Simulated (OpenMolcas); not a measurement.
# Re³⁺ among point charges: CASSCF and CASPT2 levels and susceptibility, part 2 of 2

How does a field of 3 point charges split the states of Re³⁺, and what χT follows?

OpenMolcas 26.06; ANO-RCC-VDZP, DKH2, active space 4 electrons in 5 orbitals (5d), orbitals: per spin and parity. Surroundings: 3 point charges of -1 e arranged as a planar triangle (D3h), 2.09 Å from the ion.

### 7 CASPT2: IPEA 0.25, imaginary shift 0.1 (closed shells correlated: 4f 5s 5p)

File a.inp:

```
>>> COPY JOB001 $Project.JobIph
&CASPT2
Multistate=5 1 2 3 4 5
NoMult
Frozen=23
IPEA=0.25
Imaginary=0.1
MaxIter=60
WThr=0.0 0.3 0.05
PrWF=0.5
NoMix
>>> COPY JOB002 $Project.JobIph
&CASPT2
Multistate=45 1 2 3 4 5 6 7 8 9 10 11 12 13 14 15 16 17 18 19 20 21 22
23 24 25 26 27 28 29 30 31 32 33 34 35 36 37 38 39 40 41 42 43 44 45
NoMult
Frozen=23
IPEA=0.25
Imaginary=0.1
MaxIter=60
WThr=0.0 0.3 0.05
PrWF=0.5
NoMix
>>> COPY JOB003 $Project.JobIph
&CASPT2
Multistate=50 1 2 3 4 5 6 7 8 9 10 11 12 13 14 15 16 17 18 19 20 21 22
23 24 25 26 27 28 29 30 31 32 33 34 35 36 37 38 39 40 41 42 43 44 45 46
47 48 49 50
NoMult
Frozen=23
IPEA=0.25
Imaginary=0.1
MaxIter=60
WThr=0.0 0.3 0.05
PrWF=0.5
NoMix
```

Output:

```text
Orbital specifications:
      -----------------------

      Symmetry species                           1
                                                 a
      Frozen orbitals                           23
      Inactive orbitals                         11
      Active orbitals                            5
      Secondary orbitals                        29
      Deleted orbitals                           0
      Number of basis functions                 68
Type of calculation                        SS-CASPT2
      Fock operator                              state-specific
      IPEA shift                                 0.25
      Real shift                                 0.00
      Imaginary shift                            0.10
      The input orbitals will be transformed to quasi-canonical
Reference energy:      -16677.0930574340
      E2 (Non-variational):      -0.7616961835
      Shift correction:          -0.0001144184
      E2 (Variational):          -0.7618106019
      Total energy:          -16677.8548680359
      Residual norm:              0.0000004260
      Reference weight:           0.92706
      Contributions to the CASPT2 correlation energy
      Active & Virtual Only:         -0.0202481129
      One Inactive Excited:          -0.1496585408
      Two Inactive Excited:          -0.5917895298
Reference energy:      -16677.0930574324
      E2 (Non-variational):      -0.7623793084
      Shift correction:          -0.0001164489
      E2 (Variational):          -0.7624957574
      Total energy:          -16677.8555531898
      Residual norm:              0.0000005897
      Reference weight:           0.92675
      Contributions to the CASPT2 correlation energy
      Active & Virtual Only:         -0.0205288030
      One Inactive Excited:          -0.1500265976
      Two Inactive Excited:          -0.5918239079
::    CASPT2 Root  1     Total energy: -16677.85486804
::    CASPT2 Root  2     Total energy: -16677.85555319
::    CASPT2 Root  3     Total energy: -16677.81795264
::    CASPT2 Root  4     Total energy: -16677.81795292
::    CASPT2 Root  5     Total energy: -16677.80826735
Orbital specifications:
      -----------------------

      Symmetry species                           1
                                                 a
      Frozen orbitals                           23
      Inactive orbitals                         11
      Active orbitals                            5
      Secondary orbitals                        29
      Deleted orbitals                           0
      Number of basis functions                 68
Type of calculation                        SS-CASPT2
      Fock operator                              state-specific
      IPEA shift                                 0.25
      Real shift                                 0.00
      Imaginary shift                            0.10
      The input orbitals will be transformed to quasi-canonical
Reference energy:      -16677.0142562298
      E2 (Non-variational):      -0.7658402103
      Shift correction:          -0.0001310308
      E2 (Variational):          -0.7659712411
      Total energy:          -16677.7802274709
      Residual norm:              0.0000005128
      Reference weight:           0.92512
      Contributions to the CASPT2 correlation energy
      Active & Virtual Only:         -0.0230414987
      One Inactive Excited:          -0.1508588993
      Two Inactive Excited:          -0.5919398124
Reference energy:      -16677.0141690897
      E2 (Non-variational):      -0.7659069441
      Shift correction:          -0.0001319426
      E2 (Variational):          -0.7660388867
      Total energy:          -16677.7802079764
      Residual norm:              0.0000005117
      Reference weight:           0.92506
      Contributions to the CASPT2 correlation energy
      Active & Virtual Only:         -0.0230993803
      One Inactive Excited:          -0.1508426871
      Two Inactive Excited:          -0.5919648767
::    CASPT2 Root  1     Total energy: -16677.78022747
::    CASPT2 Root  2     Total energy: -16677.78020798
::    CASPT2 Root  3     Total energy: -16677.77940011
::    CASPT2 Root  4     Total energy: -16677.77940142
::    CASPT2 Root  5     Total energy: -16677.77730416
::    CASPT2 Root  6     Total energy: -16677.77716882
::    CASPT2 Root  7     Total energy: -16677.77707633
::    CASPT2 Root  8     Total energy: -16677.77715769
::    CASPT2 Root  9     Total energy: -16677.77839811
::    CASPT2 Root 10     Total energy: -16677.77452709
::    CASPT2 Root 11     Total energy: -16677.77453206
::    CASPT2 Root 12     Total energy: -16677.77477005
::    CASPT2 Root 13     Total energy: -16677.77475143
::    CASPT2 Root 14     Total energy: -16677.76648039
::    CASPT2 Root 15     Total energy: -16677.76737495
::    CASPT2 Root 16     Total energy: -16677.76737976
::    CASPT2 Root 17     Total energy: -16677.76386886
::    CASPT2 Root 18     Total energy: -16677.76267268
::    CASPT2 Root 19     Total energy: -16677.76243767
::    CASPT2 Root 20     Total energy: -16677.75349585
::    CASPT2 Root 21     Total energy: -16677.75349563
::    CASPT2 Root 22     Total energy: -16677.74757528
::    CASPT2 Root 23     Total energy: -16677.74745177
::    CASPT2 Root 24     Total energy: -16677.74931142
::    CASPT2 Root 25     Total energy: -16677.74440479
::    CASPT2 Root 26     Total energy: -16677.74440369
::    CASPT2 Root 27     Total energy: -16677.73745866
::    CASPT2 Root 28     Total energy: -16677.73732670
::    CASPT2 Root 29     Total energy: -16677.73078221
::    CASPT2 Root 30     Total energy: -16677.73087739
Orbital specifications:
      -----------------------

      Symmetry species                           1
                                                 a
      Frozen orbitals                           23
      Inactive orbitals                         11
      Active orbitals                            5
      Secondary orbitals                        29
      Deleted orbitals                           0
      Number of basis functions                 68
Type of calculation                        SS-CASPT2
      Fock operator                              state-specific
      IPEA shift                                 0.25
      Real shift                                 0.00
      Imaginary shift                            0.10
      The input orbitals will be transformed to quasi-canonical
Reference energy:      -16676.9870817036
      E2 (Non-variational):      -0.7638338028
      Shift correction:          -0.0001281990
      E2 (Variational):          -0.7639620018
      Total energy:          -16677.7510437055
      Residual norm:              0.0000000958
      Reference weight:           0.92586
      Contributions to the CASPT2 correlation energy
      Active & Virtual Only:         -0.0230531685
      One Inactive Excited:          -0.1496658918
      Two Inactive Excited:          -0.5911147425
Reference energy:      -16676.9844392434
      E2 (Non-variational):      -0.7648856150
      Shift correction:          -0.0001499770
      E2 (Variational):          -0.7650355920
      Total energy:          -16677.7494748353
      Residual norm:              0.0000001203
      Reference weight:           0.92526
      Contributions to the CASPT2 correlation energy
      Active & Virtual Only:         -0.0227970599
      One Inactive Excited:          -0.1514152207
      Two Inactive Excited:          -0.5906733344
::    CASPT2 Root  1     Total energy: -16677.75104371
::    CASPT2 Root  2     Total energy: -16677.74947484
::    CASPT2 Root  3     Total energy: -16677.74948035
::    CASPT2 Root  4     Total energy: -16677.74522879
::    CASPT2 Root  5     Total energy: -16677.74512259
::    CASPT2 Root  6     Total energy: -16677.74869788
::    CASPT2 Root  7     Total energy: -16677.74869154
::    CASPT2 Root  8     Total energy: -16677.75362324
::    CASPT2 Root  9     Total energy: -16677.74096167
::    CASPT2 Root 10     Total energy: -16677.74090859
::    CASPT2 Root 11     Total energy: -16677.72977928
::    CASPT2 Root 12     Total energy: -16677.72962055
::    CASPT2 Root 13     Total energy: -16677.73234510
::    CASPT2 Root 14     Total energy: -16677.73242537
::    CASPT2 Root 15     Total energy: -16677.73559180
::    CASPT2 Root 16     Total energy: -16677.73566609
::    CASPT2 Root 17     Total energy: -16677.72051114
::    CASPT2 Root 18     Total energy: -16677.72050562
::    CASPT2 Root 19     Total energy: -16677.71391171
::    CASPT2 Root 20     Total energy: -16677.71391153
::    CASPT2 Root 21     Total energy: -16677.71775285
::    CASPT2 Root 22     Total energy: -16677.72107409
::    CASPT2 Root 23     Total energy: -16677.70364042
::    CASPT2 Root 24     Total energy: -16677.70380495
::    CASPT2 Root 25     Total energy: -16677.71162350
::    CASPT2 Root 26     Total energy: -16677.71162965
::    CASPT2 Root 27     Total energy: -16677.71008971
::    CASPT2 Root 28     Total energy: -16677.71008504
::    CASPT2 Root 29     Total energy: -16677.70661562
::    CASPT2 Root 30     Total energy: -16677.70667221
```

This run took 32 s in all on 1 thread, shared host.

SS-CASPT2: lowest energy less the reference's lowest, -0.7622 hartree; reference weights 0.905 to 0.927.

Spin-free states, with their symmetry labels:

| state | degeneracy | E (cm-1) | free-ion L (%) |
| --- | --- | --- | --- |
| 5E | 2 | 0 | D (100) |
| 5E | 2 | 8177 | D (100) |
| 5A1 | 1 | 10303 | D (100) |
| 3A2 | 1 | 16457 | H (66) |
| 3A1 | 1 | 16461 | H (66) |
| 3E | 2 | 16638 | H (45) |
| 3A2 | 1 | 16858 | H (67) |
| 3E | 2 | 17113 | H (66) |
| 3E | 2 | 17140 | H (66) |
| 3E | 2 | 17657 | F (64) |
| 3E | 2 | 17707 | G (37) |
| 3E | 2 | 19277 | P (59) |
| 3A2 | 1 | 19474 | P (56) |
| 3A1 | 1 | 20047 | G (76) |
| 3A2 | 1 | 20310 | F (98) |
| 3A1 | 1 | 20361 | F (98) |
| 1A1 | 1 | 22296 | D (51) |
| 3E | 2 | 22324 | H (100) |
| 1A1 | 1 | 22862 | I (83) |
| 1E | 2 | 23206 | I (92) |
| 3A2 | 1 | 23242 | F (52) |
| 1E | 2 | 23378 | G (87) |
| 3E | 2 | 23637 | G (54) |
| 1E | 2 | 24150 | I (91) |

With spin-orbit coupling:

| E (cm-1) | Degeneracy | Label | 2S+1 | g |
| --- | --- | --- | --- | --- |
| 0 | 1 | A1 | 5 |  |
| 1220 | 1 | A2 | 5 |  |
| 3320 | 2 | E | 5 | 0.00 0.00 0.29 |
| 5450 | 2 | E | 5 | 0.00 0.00 4.05 |
| 7250 | 1 | A1 | 5 |  |
| 7250 | 1 | A2 | 5 |  |
| 9000 | 2 | E | 5 | 0.00 0.00 11.68 |
| 9120 | 1 | A1 | 5 |  |
| 10020 | 2 | E | 5 | 0.00 0.00 4.20 |
| 13030 | 2 | E | 5 | 0.00 0.00 3.34 |
| 13040 | 1 | A2 | 5 |  |
| 13120 | 2 | E | 5 | 0.00 0.00 5.99 |
| 15130 | 1 | A1 | 5 |  |
| 15130 | 1 | A2 | 5 |  |
| 15210 | 1 | A1 | 3 |  |
| 15520 | 2 | E | 3 | 0.00 0.00 3.17 |
| 15870 | 2 | E | 5 | 0.00 0.00 6.42 |
| 17240 | 1 | A1 | 3 |  |
| 18120 | 2 | E | 3 | 0.00 0.00 3.75 |
| 18510 | 1 | A1 | 3 |  |
| 18520 | 1 | A2 | 3 |  |
| 18880 | 2 | E | 3 | 0.00 0.00 1.73 |
| 19320 | 1 | A1 | 3 |  |
| 20720 | 1 | A2 | 3 |  |

Powder χT (cm³ K/mol): 0.00 at 2 K, 0.00 at 5 K, 0.01 at 10 K, 0.01 at 20 K, 0.03 at 50 K, 0.07 at 100 K, 0.10 at 150 K, 0.14 at 200 K, 0.17 at 250 K, 0.21 at 300 K.

### 8 The methods side by side

A. CASSCF
B. SS-CASPT2, IPEA 0.25, imaginary shift 0.1 (closed shells correlated: 4f 5s 5p)

```csv
method,ground state,first state of that spin (cm-1),first gap with spin-orbit (cm-1),χT at 300 K
A,5E,5E 8224,1000.2,0.25
B,5E,5E 8177,1221.2,0.21
```

### 9 Outcome

This closing draws on all 2 parts.

| quantity | value |
| --- | --- |
| method | SS-CASPT2, IPEA 0.25, imaginary shift 0.1 (closed shells correlated: 4f 5s 5p) |
| spin-free ground state | 5E, 2-fold in its orbital part |
| first state of the same spin within the active space | 5E at 8180 cm⁻¹ |
| lowest level | 1-fold A1 |
| next level | 1221.2 cm⁻¹ |
| χT at 300 K | 0.21 cm³ K/mol |
| effective moment at 300 K | 1.28 μB |

Cost by method:

```
                                                 method  time of its own steps  time with the reference
                                              A. CASSCF                   26 s                     26 s
B. SS-CASPT2, IPEA 0.25, imaginary shift 0.1, +4f 5s 5p                   32 s                     58 s
```

Times are of one thread on a shared host.

What this shows: The spin-free ground state (5E) comes to 100 % from free-ion D terms and keeps the highest spin of the shell. χT at 300 K is 0.21, against 3.01 cm³ K/mol for the spin alone, so spin-orbit coupling lowers it. An active space of the d shell alone favours high spin; real ions in strong fields can be low spin. CASPT2 does not keep the components of a term degenerate, and the means are used. The field of point charges can differ much from that of real complexes. With metal d orbitals alone active, the gaps between spin states are rough; where two lie within a few thousand cm-1, their order is open. This is an electrostatic model: the charges have no orbitals.
